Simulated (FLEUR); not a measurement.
# GdRh (Pm-3m) in FLEUR: single point with PBE

Aim: the single point of GdRh with PBE.

All numbers are computed with FLEUR MaX-R8.1 (later development tree); they aren't measurements. Logs are shortened: lines on timing, memory, paths and dates and some standing lists are left out, and cuts for length are marked.

**1. The crystal as given**

The structure is cubic, space group Pm-3m (No. 221). Conventional cell: a = 3.435 Å, b = 3.435 Å, c = 3.435 Å, α = 90.00°, β = 90.00°, γ = 90.00°. Around Gd (site symmetry m-3m) lie 8 Rh at 2.97 Å. Around Rh (site symmetry m-3m) lie 8 Gd at 2.97 Å.

**2. Single point, PBE, collinear spin, ferromagnetic start**

Contents of inp.xml:

```xml
<?xml version="1.0" encoding="UTF-8" standalone="no"?>
<fleurInput fleurInputVersion="0.39">
   <comment>
      GdRh                                                                                                
   </comment>
   <calculationSetup>
      <cutoffs Kmax="4.1" Gmax="12.7" GmaxXC="12.7" numbands="0"/>
      <scfLoop itmax="60" minDistance="0.00001" maxIterBroyd="15" imix="Anderson" alpha="0.05" precondParam="0.0" spinf="2.0" sdNocoIR="T"/>
      <coreElectrons ctail="T" frcor="F" kcrel="0" coretail_lmax="0"/>
      <xcFunctional name="pbe" relativisticCorrections="F"/>
      <magnetism jspins="2"/>
      <soc l_soc="F" theta="0.0" phi="0.0" spav="F"/>
      <expertModes spex="0" secvar="F"/>
      <geometryOptimization l_f="T" forcealpha="1.0" forcemix="BFGS" epsdisp="0.0005" epsforce="0.0002"/>
      <ldaU l_linMix="F" mixParam="0.05" spinf="1.0"/>
   </calculationSetup>
   <cell>
      <bzIntegration valenceElectrons="35.0" mode="hist" fermiSmearingEnergy="0.00183747">
         <kPointListSelection listName="default-1"/>
         <!-- k-points included here -->
         <xi:include xmlns:xi="http://www.w3.org/2001/XInclude" href="kpts.xml"> </xi:include>
      </bzIntegration>
      <!-- symmetry operations included here -->
      <xi:include xmlns:xi="http://www.w3.org/2001/XInclude" href="sym.xml"> </xi:include>
      <bulkLattice scale="1.0">
         <bravaisMatrix>
            <row-1>    6.4912092380009998     0.0000000000000000     0.0000000000000000</row-1>
            <row-2>    0.0000000000000000     6.4912092380009998     0.0000000000000000</row-2>
            <row-3>    0.0000000000000000     0.0000000000000000     6.4912092380009998</row-3>
         </bravaisMatrix>
      </bulkLattice>
   </cell>
   <atomSpecies>
      <species name="Gadolinium8.500" element="Gd" atomicNumber="64">
[... 17 lines left out ...]
      <species name="Rhodium (R2.101" element="Rh" atomicNumber="45">
         <mtSphere radius="2.52" gridPoints="859" logIncrement="0.015"/>
         <atomicCutoffs lmax="10" lnonsphr="10"/>
         <electronConfig flipSpins="F">
            <coreConfig>(1s1/2) (2s1/2) (2p1/2) (2p3/2) (3s1/2) (3p1/2) (3p3/2) (3d3/2) (3d5/2)</coreConfig>
            <valenceConfig>(4s1/2) (4p1/2) (4p3/2) (5s1/2) (4d3/2) (4d5/2)</valenceConfig>
            <stateOccupation state="(5s1/2)" spinUp="0.5505" spinDown="0.4495"/>
            <stateOccupation state="(4d3/2)" spinUp="2.0" spinDown="1.2"/>
            <stateOccupation state="(4d5/2)" spinUp="3.0" spinDown="1.8"/>
         </electronConfig>
         <energyParameters s="5" p="5" d="4" f="4"/>
         <lo type="SCLO" l="0" n="4" eDeriv="0"/>
         <lo type="SCLO" l="1" n="4" eDeriv="0"/>
         <lo type="SCLO" l="1" n="4" eDeriv="1"/>
         <lo type="SCLO" l="2" n="4" eDeriv="2"/>
         <lo type="SCLO" l="3" n="4" eDeriv="2"/>
      </species>
   </atomSpecies>
   <atomGroups>
      <atomGroup species="Gadolinium8.500">
         <relPos label="                   1">.0000000000 .0000000000 .0000000000</relPos>
         <force calculate="T" relaxXYZ="TTT"/>
      </atomGroup>
      <atomGroup species="Rhodium (R2.101">
         <relPos label="                   2">1.000/2.000 1.000/2.000 1.000/2.000</relPos>
         <force calculate="T" relaxXYZ="TTT"/>
      </atomGroup>
   </atomGroups>
   <output dos="F" band="F" slice="F">
      <checks vchk="F" cdinf="F"/>
      <bandDOS minEnergy="-.5*Htr" maxEnergy="0.5*Htr" sigma="0.015" storeEVData="T"/>
      <vacuumDOS vacdos="F" integ="F" star="F" nstars="0" locx1="0.0" locy1="0.0" locx2="0.0" locy2="0.0" nstm="0" tworkf="0.0"/>
      <unfoldingBand unfoldBand="F" supercellX="1" supercellY="1" supercellZ="1"/>
      <plotting iplot="0" polar="F">
         <plot TwoD="T" vec1="  1.0  0.0  0.0" vec2="  0.0  1.0  0.0" vec3="  0.0  0.0  1.0" zero="  0.0  0.0  0.0" file="plot"/>
      </plotting>
      <chargeDensitySlicing numkpt="0" minEigenval="0.0" maxEigenval="0.0" nnne="0" pallst="F"/>
      <specialOutput eonly="F"/>
      <moessbauerParams electricFieldGradient="T" isomerShift="T" coreHyperfine="T" valenceHyperfine="T"/>
      <magneticCircularDichroism mcd="F" energyLo="-10.0" energyUp="0.0"/>
   </output>
  <!-- We include the file relax.xml here to enable relaxations (see documentation) -->
  <xi:include xmlns:xi="http://www.w3.org/2001/XInclude" href="relax.xml"> <xi:fallback/> </xi:include>
</fleurInput>
```

Contents of crystal.txt:

```
GdRh
&input cartesian=F /
3.4350000000  0.0000000000  0.0000000000
0.0000000000  3.4350000000  0.0000000000
0.0000000000  0.0000000000  3.4350000000
1.8897261246
1.0 1.0 1.0

2
64 0.0000000000  0.0000000000  0.0000000000 : 8.500
45 0.5000000000  0.5000000000  0.5000000000 : 2.101

&kpt div1=8 div2=8 div3=8 gamma=T /
```

Potentials or basis: all-electron, FLAPW.

Launch:

```
inpgen -f crystal.txt -profile fastHighL
# inp.xml edited to the form shown
fleur_MPI
```

What it wrote:

```text
Welcome to FLEUR        (www.flapw.de)
      MaX-Release 8.1          (www.max-centre.eu)

 ========== k-point set info ==========
 Selected k-point list: default-1
 k-point list type: mesh
 8 x 8 x 8
 Number of k points: 35

 ------------Calculation Setup---------------------------
 Number of MPI-tasks      :            1
 Number of PE/node        :            1
 Number of OMP-threads    :            1
 Most efficient MPI parallelization for:
           1           5           7          35
 Additional eigenvalue parallelization possible
 Number of basis functions:          398
 Approximate size of matrices (H+S) per k-point:         0.002 GB
 --------------------------------------------------------
 Iteration:     1   Distance:      17.75382308 me/bohr^3
 Iteration:     2   Distance:      16.97162371 me/bohr^3
 Iteration:     3   Distance:      14.07086517 me/bohr^3
 Iteration:     4   Distance:       7.48548425 me/bohr^3
 Iteration:     5   Distance:       3.86408588 me/bohr^3
 Iteration:     6   Distance:       2.03814376 me/bohr^3
 Iteration:     7   Distance:       1.83366782 me/bohr^3
 Iteration:     8   Distance:       2.04728563 me/bohr^3
 Iteration:     9   Distance:       1.40749078 me/bohr^3
 Iteration:    10   Distance:       1.33213473 me/bohr^3
[... 9 lines left out ...]
 Iteration:    20   Distance:       0.02073196 me/bohr^3
 Iteration:    21   Distance:       0.00629465 me/bohr^3
 Iteration:    22   Distance:       0.00377974 me/bohr^3
 Iteration:    23   Distance:       0.00215761 me/bohr^3
 Iteration:    24   Distance:       0.00062764 me/bohr^3
 Iteration:    25   Distance:       0.00064285 me/bohr^3
 Iteration:    26   Distance:       0.00019941 me/bohr^3
 Iteration:    27   Distance:       0.00006091 me/bohr^3
 Iteration:    28   Distance:       0.00003634 me/bohr^3
 Iteration:    29   Distance:       0.00000672 me/bohr^3

 ********************************************************************
 Run finished successfully
 Stop message:
   Structural relaxation: Done
 ********************************************************************
```

It took 4.4 min on 1 thread of Arm Neoverse V2, shared host; peak memory 0.08 GiB.

What came out:

- Free energy: -437175.0970 eV
- Band gap on the k mesh: none (metal or under the smearing width)
- Net moment: 7.00 μB per cell
- Site moments: Gd +6.96; Rh -0.11 μB
- Valence electrons inside the program's atomic spheres: Gd 15.57; Rh 15.89 (radii Gd 2.52, Rh 2.52 bohr)

Core levels (eV from the Fermi level):
```
atom                                                                                                                                                                                                        levels
1 Gd  1s1/2 -50044.8, 2s1/2 -8252.5, 2p1/2 -7835.1, 2p3/2 -7139.2, 3s1/2 -1824.7, 3p1/2 -1643.9, 3p3/2 -1501.3, 4s1/2 -364.2, 3d3/2 -1189.1, 3d5/2 -1158.1, 4p1/2 -293.9, 4p3/2 -262.1, 4d3/2 -146.3, 4d5/2 -140.6
2 Rh                                                                             1s1/2 -23022.2, 2s1/2 -3333.3, 2p1/2 -3085.8, 2p3/2 -2941.2, 3s1/2 -592.1, 3p1/2 -495.3, 3p3/2 -470.4, 3d3/2 -299.0, 3d5/2 -294.1
```

Caveat: spin-orbit coupling is left out, which moves the levels of the heavy elements; without U or exact exchange the f levels are misplaced, which can shift volumes. The state reached can hang on the start; a lower one may exist.
